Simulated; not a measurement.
## AlO2: the effect of target pressure

The system is AlO2.

```xyz
6
Lattice="1.4882 -5.4028 0.0000 1.4882 5.4028 0.0000 0.0000 0.0000 3.6466" Properties=species:S:1:pos:R:3 pbc="T T T"
Al    1.4882   -1.8168    2.7350
Al    1.4882    1.8168    0.9117
O     1.4882    4.7429    2.7350
O     1.4882   -4.7429    0.9117
O     1.4882    2.2240    2.7350
O     1.4882   -2.2240    0.9117
```

The cell comes from a database or a generator and needn't be the stable form of this composition.

Alike in all runs:

- Program: an electronic-structure code
- Task: relaxation of cell and atoms
- Functional: PBEsol
- Potentials or basis: built-in PAW
- Cutoff: 420 eV (not typed: the program's choice for these potentials)
- k mesh: 9 × 9 × 7
- Occupations: fermi-dirac, width 0.05 eV
- Spin: no spin polarisation

Each run relaxes the cell or the atoms first.

| target pressure | relaxed volume (Å³/atom) | gap on the mesh (eV) |
| --- | --- | --- |
| 0 GPa | 8.59 | 0.98 |
| 2 GPa | ? | ? |
| 5 GPa | 8.38 | 1.03 |
| 10 GPa | 8.19 | 1.07 |
| 20 GPa | 7.87 | 1.14 |
| 30 GPa | 7.60 | 1.20 |

What does the run with target pressure 2 GPa give?

Relaxed volume 8.50 Å³/atom; gap on the mesh 1.00 eV.

Worked out: In Murnaghan's law V^(-B') rises as a straight line in P. The other rows fit best with B' = 3.9, V0 = 8.59 Å³/atom and B0 = 191 GPa, which gives 8.50 Å³/atom at 2 GPa, against the run's 8.50. A parabola through the other rows of the gap on the mesh, of slope 0.00924 eV per GPa there, gives 1.00 eV, against the run's 1.00.

Caveats: odd divisions of the mesh miss points on the zone boundary, where band edges often lie, so the gap on the mesh can be too wide; the plane-wave basis is chosen anew once the cell has moved, so the energies of steps on either side of that aren't comparable; the PAW data sets come from PBE, with cores solved anew for the run's functional, which leaves a small shift of forces and pressure; the volume moved by over 15 % (some runs).

A k mesh can miss the band edges.

Timing: 6 timed runs behind this (PBEsol cell relaxation; inputs of 6 atoms) needed 52 to 57 s of wall time each (median 56 s), on 2 threads of Arm Neoverse V1. Launch command: `dft run input.yaml --threads 2 --pin off --max-ram 5632MiB --backend cpu --events-out ev --progress --plain --runs-dir out`. The hosts were shared, so the times are rough. The program was a development build.
